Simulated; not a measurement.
**ScGePd: elastic constants**

Aim: for ScGePd, get the elastic tensor.

Program: an electronic-structure code. Level of theory: DFT LDA, scalar-relativistic, plane waves, PAW. These are calculated values, not measurements.

1 further run of the same task is left out (set aside as unsound or not needed).

## Step 1: Starting point

It takes space group P-62m (No. 189, hexagonal). Conventional cell: a = 6.600 Å, b = 6.600 Å, c = 3.870 Å, α = 90.00°, β = 90.00°, γ = 120.00°. Around Sc (site symmetry m2m) lie 5 Ge at 2.76 to 2.79 Å and 6 Pd at 2.91 to 3.10 Å. Ge (site symmetry -6) is surrounded by 3 Pd at 2.53 Å and 6 Sc at 2.76 Å. Around Ge (site symmetry -62m) lie 6 Pd at 2.54 Å and 3 Sc at 2.79 Å. Pd (site symmetry m2m) is surrounded by 4 Ge at 2.53 to 2.54 Å and 2 Pd at 2.84 Å.

As a file:

```xyz
9
Lattice="6.6004 0.0000 0.0000 -3.3002 5.7161 0.0000 0.0000 0.0000 3.8701" Properties=species:S:1:pos:R:3 pbc="T T T"
Sc   -1.9069    3.3029    0.0000
Sc    1.3933    2.4132    0.0000
Sc    3.8138    0.0000    0.0000
Ge    0.0000    3.8107    1.9351
Ge    3.3002    1.9054    1.9351
Ge    0.0000    0.0000    0.0000
Pd   -0.8209    1.4219    1.9351
Pd    2.4792    4.2942    1.9351
Pd    1.6419    0.0000    1.9351
```

It goes back to an entry of the Materials Project, which need not be the stable form.

This cell was relaxed beforehand with the same method: volume 16.22 Å³/atom, gap on the mesh none (metal).

## Step 2: Elastic constants, atoms relaxed

File input.yaml:

```yaml
crystal:
  lattice:
    - [6.6003519103, 0.0, 0.0]
    - [-3.3001759551, 5.7160724282, 0.0]
    - [0.0, 0.0, 3.8701389078]
  atoms:
    - { symbol: Sc, position: [0.0, 0.5778229197, 0.0] }
    - { symbol: Sc, position: [0.4221770803, 0.4221770803, 0.0] }
    - { symbol: Sc, position: [0.5778229197, 0.0, 0.0] }
    - { symbol: Ge, position: [0.3333333333, 0.6666666667, 0.5] }
    - { symbol: Ge, position: [0.6666666667, 0.3333333333, 0.5] }
    - { symbol: Ge, position: [0.0, 0.0, 0.0] }
    - { symbol: Pd, position: [0.0, 0.2487542831, 0.5] }
    - { symbol: Pd, position: [0.7512457169, 0.7512457169, 0.5] }
    - { symbol: Pd, position: [0.2487542831, 0.0, 0.5] }
basis:
  ecutwfc: 420
kpoints:
  mp_grid: { grid: [6, 6, 10] }
hamiltonian:
  xc: lda
scf:
  occupations: { method: fermi_dirac, width: 0.15 }
output:
  forces: true
  stress: true
  eigenvalues: true
elastic:
  mode: relaxed_ion
  amplitude: 0.005
  stencil: two_point
```

Started as:

```sh
$ dft run input.yaml --threads 2 --pin off --max-ram 6144MiB --backend cpu --events-out ev --progress --plain --runs-dir out
```

**Question.** What will these runs give? Wanted: C11, C12, C44; C33, C13, C66; B, G, E; Poisson ratio; Debye temperature.

The runs gave:

| quantity | value |
| --- | --- |
| C11, C12, C44 (relaxed-ion) | 229, 93, 78 GPa |
| C33, C13, C66 (relaxed-ion) | 196, 119, 68 GPa |
| B, G, E (Hill) (relaxed-ion) | 146, 64, 168 GPa |
| Poisson ratio (relaxed-ion) | 0.31 |
| Debye temperature | 382 K |

In words: The tensor is positive definite (least eigenvalue 68 GPa), so the crystal resists every homogeneous strain. B/G = 2.27 lies over 1.75, which by Pugh's rule of thumb suggests ductile behaviour; Young's modulus ranges from about 108 to 191 GPa with direction. Against the measured Debye temperature of ScGePd, 211 K (“Superconductivity in Ternary Germanide ScPdGe and Silicide ScPdSi”, 2023, arxiv:2312.06045), the calculated 382 K is off by +80.8 %. So large a miss can be the level of theory's own, or it may mean another phase, state or a wrong row.

**Sources of the measured values.**

From “Superconductivity in Ternary Germanide ScPdGe and Silicide ScPdSi”, 2023, arxiv:2312.06045, for a bulk crystal of ScGePd: debye temperature 211 K.

Wall time of the runs with 9 atoms in the input: LDA cell relaxation (2 runs), 3.5 to 3.9 min each; LDA elastic-constant run, 35 min. They ran on 2 threads of Arm Neoverse V1. Each time covers all that its run computed. The hosts were shared, and the program was a development build.
